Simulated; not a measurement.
# As₂H+ (singlet): correlated methods under varied settings

Aim: run As₂H+ (singlet) at one geometry under a spread of methods and options, and see what each costs and gives.

Program: an electronic-structure code, Gaussian basis. Level of theory: the settings change from run to run. These are calculated values, not measurements.

20 further runs of the same task are left out: 9 that didn't finish, 11 set aside as unsound or not needed. Runs told in other sessions of the task aren't counted.

## (1) The geometry

The geometry is a PBE0/def2-TZVP stationary point (not a proven minimum) of the parent state, kept for this charge and spin. No spin-orbit coupling is included. The filled d shell of As may be among the frozen orbitals whatever the setting's name suggests.

3 atoms, charge 1, spin multiplicity 1.

Atoms are counted from 1 here; the program's logs count them from 0.

Bond lengths: As1–As2 2.222 Å, As1–H3 1.535 Å. Angles: As2–As1–H3 94.2°.

As a file:

```xyz
3

As    0.0000   -0.0354    1.1025
As    0.0000    0.0154   -1.1193
H     0.0000    1.4920    1.2500
```

## (2) CCSD(T) on RHF/cc-pVDZ

The input, in.yaml:

```yaml
crystal:
  periodic: [false, false, false]
  atoms:
    - {symbol: As, position_ang: [0.000000, -0.035432, 1.102516]}
    - {symbol: As, position_ang: [0.000000, 0.015359, -1.119333]}
    - {symbol: H, position_ang: [0.000000, 1.492029, 1.250029]}
basis:
  gaussian: {orbitals: cc-pVDZ, point_charges: [{charge: 0.50, position_ang: [4.671, 0.783, -0.113]}]}
total_charge: 1
magnetization: {spin_polarized: false}
correlation: {method: ccsd_t, electrons: valence}
accuracy: high
```

On the command line:

```sh
> dft run in.yaml --threads 1 --pin off --events-out ev --progress --plain --max-ram 2393MiB
```

The log of the run:

```text
Functional definition: HF
  name "HF"
  cite "Fock, Z. Phys. 61, 126 (1930) doi:10.1007/BF01340294"
  parent pbe
  exchange = exact_x
  correlation = 0
1172 factors; integrals over basis functions are off by at most 4.5e-9 eV
mean field evaluation 1: about -121594.4299 eV, gradient 1.3e1 eV
mean field evaluation 2: about -121594.4443 eV, gradient 1.3e1 eV
mean field evaluation 4: about -121595.3619 eV, gradient 2.3e0 eV
mean field evaluation 8: about -121595.4714 eV, gradient 2.3e-1 eV
mean field evaluation 16: about -121595.4731 eV, gradient 2.2e-8 eV
mean field evaluation 32: about -121594.5514 eV, gradient 1.3e1 eV
mean field evaluation 64: about -121591.9534 eV, gradient 3.7e-1 eV
mean field evaluation 96: about -121591.9475 eV, gradient 1.1e-2 eV
mean field -121595.47312830 eV, -4468.5512170933 hartree, gradient 2.2e-8 eV, S^2 0.000000; 2 other end points of the search recorded, 0 dependent functions left out; unrestricted orbitals would lower it
18 core orbitals not correlated: weight in the atoms' cores, before any rotation towards them, 1.000 or more for the frozen orbitals, at most 0.000 for the correlated occupied ones
reference -121595.47312830 eV, -4468.5512170933 hartree; 15, 15 occupied and 26, 26 virtual orbitals, 1172 factors
second order -5.97121151 eV of doubles, -0.00000000 eV of singles
cycle   1  -6.38216249 eV  change   -4.1e-1 eV  update   1.1e-1
cycle   2  -6.72626125 eV  change   -3.4e-1 eV  update   4.6e-2
cycle   3  -6.83695517 eV  change   -1.1e-1 eV  update   3.4e-2
cycle   4  -6.83991227 eV  change   -3.0e-3 eV  update   1.7e-2
cycle   5  -6.84447871 eV  change   -4.6e-3 eV  update   9.9e-3
cycle   6  -6.84856374 eV  change   -4.1e-3 eV  update   5.0e-3
cycle   7  -6.84834541 eV  change    2.2e-4 eV  update   2.4e-3
cycle   8  -6.84990793 eV  change   -1.6e-3 eV  update   1.1e-3
cycle   9  -6.84984921 eV  change    5.9e-5 eV  update   4.4e-4
cycle  10  -6.84974853 eV  change    1.0e-4 eV  update   1.6e-4
cycle  11  -6.84983573 eV  change   -8.7e-5 eV  update   5.3e-5
cycle  12  -6.84981207 eV  change    2.4e-5 eV  update   2.1e-5
cycle  13  -6.84981301 eV  change   -9.4e-7 eV  update   8.1e-6
cycle  14  -6.84980305 eV  change    1.0e-5 eV  update   3.4e-6
cycle  15  -6.84980130 eV  change    1.7e-6 eV  update   1.8e-6
cycle  16  -6.84980275 eV  change   -1.4e-6 eV  update   1.2e-6
cycle  17  -6.84980320 eV  change   -4.5e-7 eV  update   7.9e-7
cycle  18  -6.84980324 eV  change   -4.6e-8 eV  update   3.5e-7
cycle  19  -6.84980315 eV  change    9.2e-8 eV  update   1.5e-7
cycle  20  -6.84980299 eV  change    1.6e-7 eV  update   7.6e-8
cycle  21  -6.84980299 eV  change   8.8e-10 eV  update   3.7e-8
cycle  22  -6.84980247 eV  change    5.2e-7 eV  update   1.7e-7
cycle  23  -6.84980249 eV  change   -1.7e-8 eV  update   6.6e-8
cycle  24  -6.84980246 eV  change    2.8e-8 eV  update   2.9e-8
cycle  25  -6.84980247 eV  change   -3.6e-9 eV  update   6.3e-9
cycle  26  -6.84980247 eV  change    2.2e-9 eV  update   2.9e-9
perturbative correction -0.36707541 eV, -0.0134897724 hartree
Total energy: -121602.69000618 eV, -4468.8164324633 hartree
```

It took 7 s on 1 thread of Arm Neoverse V1, shared host.

From the report: correlation -7.2169 eV; T1 0.030; largest double amplitude 0.17.

## (3) CCSD on UHF/cc-pVDZ

The input, in.yaml:

```yaml
crystal:
  periodic: [false, false, false]
  atoms:
    - {symbol: As, position_ang: [0.000000, -0.035432, 1.102516]}
    - {symbol: As, position_ang: [0.000000, 0.015359, -1.119333]}
    - {symbol: H, position_ang: [0.000000, 1.492029, 1.250029]}
basis:
  gaussian: {orbitals: cc-pVDZ}
total_charge: 1
magnetization: {spin_polarized: true, initial_magnetization: 0}
correlation: {method: ccsd, electrons: outside_noble_gas}
scf: {lower_state_search: off}
```

Launched as before.

The log of the run:

```text
Functional definition: HF
  name "HF"
  cite "Fock, Z. Phys. 61, 126 (1930) doi:10.1007/BF01340294"
  parent pbe
  exchange = exact_x
  correlation = 0
these checks for a lower state are left out or cut short: stability, starts, cluster_reference, orbital_swaps, neighbouring_geometries, increment
702 factors; integrals over basis functions are off by at most 1.2e-3 eV
mean field evaluation 1: about -121595.8535 eV, gradient 9.5e0 eV
mean field evaluation 2: about -121595.8551 eV, gradient 9.5e0 eV
mean field evaluation 4: about -121596.7874 eV, gradient 1.6e0 eV
mean field evaluation 8: about -121596.9002 eV, gradient 6.7e-2 eV
mean field -121596.90038898 eV, -4468.6036679555 hartree, gradient 1.4e-6 eV, S^2 0.000000; 0 other end points of the search recorded, 0 dependent functions left out
28 core orbitals not correlated: weight in the atoms' cores, before any rotation towards them, 1.000 or more for the frozen orbitals, at most 0.000 for the correlated occupied ones
reference -121596.90038898 eV, -4468.6036679555 hartree; 5, 5 occupied and 26, 26 virtual orbitals, 702 factors
second order -5.04793956 eV of doubles, -0.00000000 eV of singles
cycle   1  -5.55088640 eV  change   -5.0e-1 eV  update   1.1e-1
cycle   2  -5.86204975 eV  change   -3.1e-1 eV  update   4.6e-2
cycle   3  -5.97451501 eV  change   -1.1e-1 eV  update   3.3e-2
cycle   4  -5.98356517 eV  change   -9.1e-3 eV  update   1.7e-2
cycle   5  -5.98607978 eV  change   -2.5e-3 eV  update   9.3e-3
cycle   6  -5.98931294 eV  change   -3.2e-3 eV  update   4.8e-3
cycle   7  -5.98988093 eV  change   -5.7e-4 eV  update   2.3e-3
cycle   8  -5.99102396 eV  change   -1.1e-3 eV  update   1.1e-3
cycle   9  -5.99099400 eV  change    3.0e-5 eV  update   4.4e-4
cycle  10  -5.99094494 eV  change    4.9e-5 eV  update   1.5e-4
cycle  11  -5.99099168 eV  change   -4.7e-5 eV  update   5.2e-5
cycle  12  -5.99097700 eV  change    1.5e-5 eV  update   1.8e-5
cycle  13  -5.99096877 eV  change    8.2e-6 eV  update   6.3e-6
cycle  14  -5.99096181 eV  change    7.0e-6 eV  update   2.1e-6
Total energy: -121602.89135079 eV, -4468.8238317414 hartree
Checks for a lower state left out: stability, starts, cluster_reference, orbital_swaps, neighbouring_geometries, increment
```

Run time: 1.8 s. Hardware: 1 thread of Arm Neoverse V1, shared host.

From the report: ⟨S²⟩ of the determinant 0.000 (pure singlet: 0.00); correlation -5.9910 eV; T1 0.051; largest double amplitude 0.18.

## (4) MP2 on UHF/6-31G*

in.yaml: that of step 3 with these lines changed.

```diff
@@ -7,6 +7,5 @@
 basis:
-  gaussian: {orbitals: cc-pVDZ}
+  gaussian: {orbitals: "6-31G*"}
 total_charge: 1
 magnetization: {spin_polarized: true, initial_magnetization: 0}
-correlation: {method: ccsd, electrons: outside_noble_gas}
-scf: {lower_state_search: off}
+correlation: {method: mp2, electrons: outside_noble_gas}
```

Launched as before.

The log of the run:

```text
Functional definition: HF
  name "HF"
  cite "Fock, Z. Phys. 61, 126 (1930) doi:10.1007/BF01340294"
  parent pbe
  exchange = exact_x
  correlation = 0
694 factors; integrals over basis functions are off by at most 8.2e-4 eV
mean field evaluation 1: about -121581.4722 eV, gradient 1.0e1 eV
mean field evaluation 2: about -121581.4945 eV, gradient 1.0e1 eV
mean field evaluation 4: about -121582.4185 eV, gradient 1.9e0 eV
mean field evaluation 8: about -121582.5299 eV, gradient 2.6e-1 eV
mean field evaluation 16: about -121582.6358 eV, gradient 7.4e-1 eV
mean field evaluation 32: about -121582.8384 eV, gradient 1.5e-6 eV
mean field evaluation 64: about -121582.7444 eV, gradient 5.4e-1 eV
mean field evaluation 96: about -121582.3656 eV, gradient 8.1e-1 eV
mean field evaluation 128: about -121582.7316 eV, gradient 6.2e-1 eV
mean field evaluation 160: about -121582.3424 eV, gradient 3.8e0 eV
mean field evaluation 192: about -121582.8276 eV, gradient 3.1e-1 eV
mean field evaluation 224: about -121582.8316 eV, gradient 3.9e-1 eV
mean field -121582.83838936 eV, -4468.0868990011 hartree, gradient 2.7e-6 eV, S^2 1.044679; 14 other end points of the search recorded, 0 dependent functions left out
28 core orbitals not correlated: weight in the atoms' cores, before any rotation towards them, 1.000 or more for the frozen orbitals, at most 0.000 for the correlated occupied ones
reference -121582.83838936 eV, -4468.0868990011 hartree; 5, 5 occupied and 39, 39 virtual orbitals, 694 factors
second order -4.06410467 eV of doubles, -0.00000000 eV of singles
Total energy: -121586.90249403 eV, -4468.2362520930 hartree
```

Run time: 23 s. Hardware: 1 thread of Arm Neoverse V1, shared host.

From the report: ⟨S²⟩ of the determinant 1.045 (pure singlet: 0.00). The determinant of MP2 (⟨S²⟩ 1.04) is far from a pure spin state, so its energy mixes those of several spin states; that is harmless only where they are near-degenerate.

## (5) CASSCF(8,7)/6-31G

The input, in.yaml:

```yaml
crystal:
  periodic: [false, false, false]
  atoms:
    - {symbol: As, position_ang: [0.000000, -0.035432, 1.102516]}
    - {symbol: As, position_ang: [0.000000, 0.015359, -1.119333]}
    - {symbol: H, position_ang: [0.000000, 1.492029, 1.250029]}
basis:
  gaussian: {orbitals: 6-31G}
total_charge: 1
correlation: {active_space: {window: {electrons: 8, orbitals: 7}, states: [{multiplicity: 1, weights: [1, 0.5, 1, 1]}], root: 2}}
accuracy: high
output: {forces: true}
```

Launched as before.

The log of the run:

```text
Functional definition: HF
  name "HF"
  cite "Fock, Z. Phys. 61, 126 (1930) doi:10.1007/BF01340294"
  parent pbe
  exchange = exact_x
  correlation = 0
932 factors; integrals over basis functions are off by at most 3.9e-9 eV
mean field evaluation 1: about -121577.8546 eV, gradient 1.3e1 eV
mean field evaluation 2: about -121577.8732 eV, gradient 1.3e1 eV
mean field evaluation 4: about -121578.7350 eV, gradient 2.2e0 eV
mean field evaluation 8: about -121578.8258 eV, gradient 3.1e-1 eV
mean field evaluation 16: about -121578.8289 eV, gradient 2.9e-8 eV
mean field evaluation 32: about -121578.8289 eV, gradient 5.6e-3 eV
mean field -121578.82887107 eV, -4467.9395519216 hartree, gradient 2.9e-8 eV, S^2 0.000000; 3 other end points of the search recorded, 0 dependent functions left out
reference -121578.82887107 eV, -4467.9395519216 hartree; 33, 33 occupied and 27, 27 virtual orbitals, 932 factors
state -121581.10013151 eV, -4468.0230192035 hartree
state -121579.26876256 eV, -4467.9557176360 hartree
state -121579.07639049 eV, -4467.9486480927 hartree
state -121577.16076376 eV, -4467.8782501087 hartree
the calculation of the forces begins
Total energy: -121579.07639049 eV, -4467.9486480927 hartree
Atom 0 at     0.000000    -0.035432     1.102516 Å, force     0.000000     0.270662     3.871120 eV/Å
Atom 1 at     0.000000     0.015359    -1.119333 Å, force    -0.000000     0.020563    -3.944237 eV/Å
Atom 2 at     0.000000     1.492029     1.250029 Å, force    -0.000000    -0.291225     0.073118 eV/Å
Dipole moment:    -0.000000     0.035786     0.019756 e Å
```

It took 23 s on 1 thread of Arm Neoverse V1, shared host.

From the report: 1,225 determinants; active occupations (of the averaged states) 1.98, 1.95, 1.70, 1.42, 0.50, 0.40, 0.04.

## (6) CCSD(T)/cc-pVDZ

The input, in.yaml:

```yaml
crystal:
  periodic: [false, false, false]
  atoms:
    - {symbol: As, position_ang: [0.000000, -0.035432, 1.102516]}
    - {symbol: As, position_ang: [0.000000, 0.015359, -1.119333]}
    - {symbol: H, position_ang: [0.000000, 1.492029, 1.250029]}
basis:
  gaussian: {orbitals: cc-pVDZ}
total_charge: 1
magnetization: {spin_polarized: true, initial_magnetization: 0}
hamiltonian: {xc: {name: PBE}}
correlation: {method: ccsd_t, electrons: valence}
accuracy: high
```

Launched as before.

The log of the run:

```text
Functional definition: PBE
  name "PBE"
  cite "Perdew, Burke & Ernzerhof, Phys. Rev. Lett. 77, 3865 (1996) doi:10.1103/PhysRevLett.77.3865"
  parent pbe
  parameter kappa = 0.804
  parameter beta = 0.06672455060314922
  exchange = pbe_x(kappa = kappa, mu = beta*pi^2/3)
  correlation = pbe_c(beta = beta)
1172 factors; integrals over basis functions are off by at most 4.5e-9 eV
mean field evaluation 1: about -121667.6416 eV, gradient 1.7e1 eV
mean field evaluation 2: about -121667.6385 eV, gradient 1.7e1 eV
mean field evaluation 4: about -121668.7782 eV, gradient 1.2e1 eV
mean field evaluation 8: about -121670.0231 eV, gradient 2.0e-1 eV
mean field evaluation 16: about -121670.0226 eV, gradient 1.7e-5 eV
mean field evaluation 32: about -121668.8788 eV, gradient 3.7e-2 eV
mean field evaluation 64: about -121670.0224 eV, gradient 9.2e-2 eV
mean field evaluation 96: about -121669.5734 eV, gradient 4.3e0 eV
mean field evaluation 128: about -121664.7607 eV, gradient 1.0e1 eV
mean field -121670.02264281 eV, -4471.2908612200 hartree, gradient 3.7e-8 eV, S^2 0.000000; 13 other end points of the search recorded, 0 dependent functions left out
18 core orbitals not correlated: weight in the atoms' cores, before any rotation towards them, 1.000 or more for the frozen orbitals, at most 0.000 for the correlated occupied ones
reference -121595.81856864 eV, -4468.5639117913 hartree; 15, 15 occupied and 26, 26 virtual orbitals, 1172 factors
second order -7.08144089 eV of doubles, -0.74734059 eV of singles
cycle   1  -7.29466021 eV  change    5.2e-1 eV  update   1.4e-1
cycle   2  -7.66686057 eV  change   -3.7e-1 eV  update   6.6e-2
cycle   3  -7.79064755 eV  change   -1.2e-1 eV  update   1.9e-2
cycle   4  -7.80137427 eV  change   -1.1e-2 eV  update   8.0e-3
cycle   5  -7.80157561 eV  change   -2.0e-4 eV  update   3.1e-3
cycle   6  -7.80168411 eV  change   -1.1e-4 eV  update   1.5e-3
cycle   7  -7.80080597 eV  change    8.8e-4 eV  update   8.8e-4
cycle   8  -7.80107431 eV  change   -2.7e-4 eV  update   5.0e-4
cycle   9  -7.80078605 eV  change    2.9e-4 eV  update   2.0e-4
cycle  10  -7.80072768 eV  change    5.8e-5 eV  update   6.6e-5
cycle  11  -7.80076957 eV  change   -4.2e-5 eV  update   2.6e-5
cycle  12  -7.80074773 eV  change    2.2e-5 eV  update   9.5e-6
cycle  13  -7.80075739 eV  change   -9.7e-6 eV  update   4.6e-6
cycle  14  -7.80075973 eV  change   -2.3e-6 eV  update   1.8e-6
cycle  15  -7.80075842 eV  change    1.3e-6 eV  update   8.3e-7
cycle  16  -7.80075874 eV  change   -3.2e-7 eV  update   4.0e-7
cycle  17  -7.80075881 eV  change   -7.0e-8 eV  update   1.6e-7
cycle  18  -7.80075871 eV  change    9.8e-8 eV  update   6.9e-8
cycle  19  -7.80075865 eV  change    5.9e-8 eV  update   5.9e-8
cycle  20  -7.80075864 eV  change    1.7e-8 eV  update   4.0e-8
cycle  21  -7.80075843 eV  change    2.1e-7 eV  update   1.4e-7
cycle  22  -7.80075837 eV  change    6.2e-8 eV  update   5.6e-8
cycle  23  -7.80075834 eV  change    2.7e-8 eV  update   2.2e-8
cycle  24  -7.80075835 eV  change   -7.5e-9 eV  update   1.2e-8
cycle  25  -7.80075836 eV  change   -7.6e-9 eV  update   6.7e-9
cycle  26  -7.80075836 eV  change   -1.9e-9 eV  update   3.6e-9
cycle  27  -7.80075836 eV  change   -2.5e-9 eV  update   2.4e-9
perturbative correction -0.44552070 eV, -0.0163725839 hartree
Total energy: -121604.06484770 eV, -4468.8669569574 hartree
```

Wall time 35 s (1 thread of Arm Neoverse V1, shared host).

From the report: ⟨S²⟩ of the determinant 0.000 (pure singlet: 0.00); correlation -8.2463 eV; T1 0.015; largest double amplitude 0.18. The orbitals are Kohn-Sham ones, so correlation energy and T1 don't compare with those on Hartree-Fock orbitals.

## (7) All runs side by side

```
                                           level         correlated  functions   energy (eV)   time
  CCSD(T) on RHF/cc-pVDZ (beside a point charge)            valence         59  -121602.6900    7 s
                             CCSD on UHF/cc-pVDZ  outside noble gas         59  -121602.8914  1.8 s
                               MP2 on UHF/6-31G*  outside noble gas         72  -121586.9025   23 s
CASSCF(8,7)/6-31G (excited root 2 of an average)                            60  -121579.0764   23 s
               CCSD(T)/cc-pVDZ (on PBE orbitals)            valence         59  -121604.0648   35 s
```

## (8) Results

| quantity | value |
| --- | --- |
| runs | 5 |
| quickest | CCSD on UHF/cc-pVDZ, 1.8 s |
| slowest | CCSD(T)/cc-pVDZ (on PBE orbitals), 35 s |

Total energies in different bases, with other cores or another treatment of relativity can't be set against each other. «valence» and «outside noble gas» are the program's key words; the logs give how many orbitals each freezes, and for Ga to Kr the 3d shell needn't follow the word's plain sense. CCSD(T)/cc-pVDZ (on PBE orbitals) took 20 times as long as CCSD on UHF/cc-pVDZ; the jobs differ in more than the method.
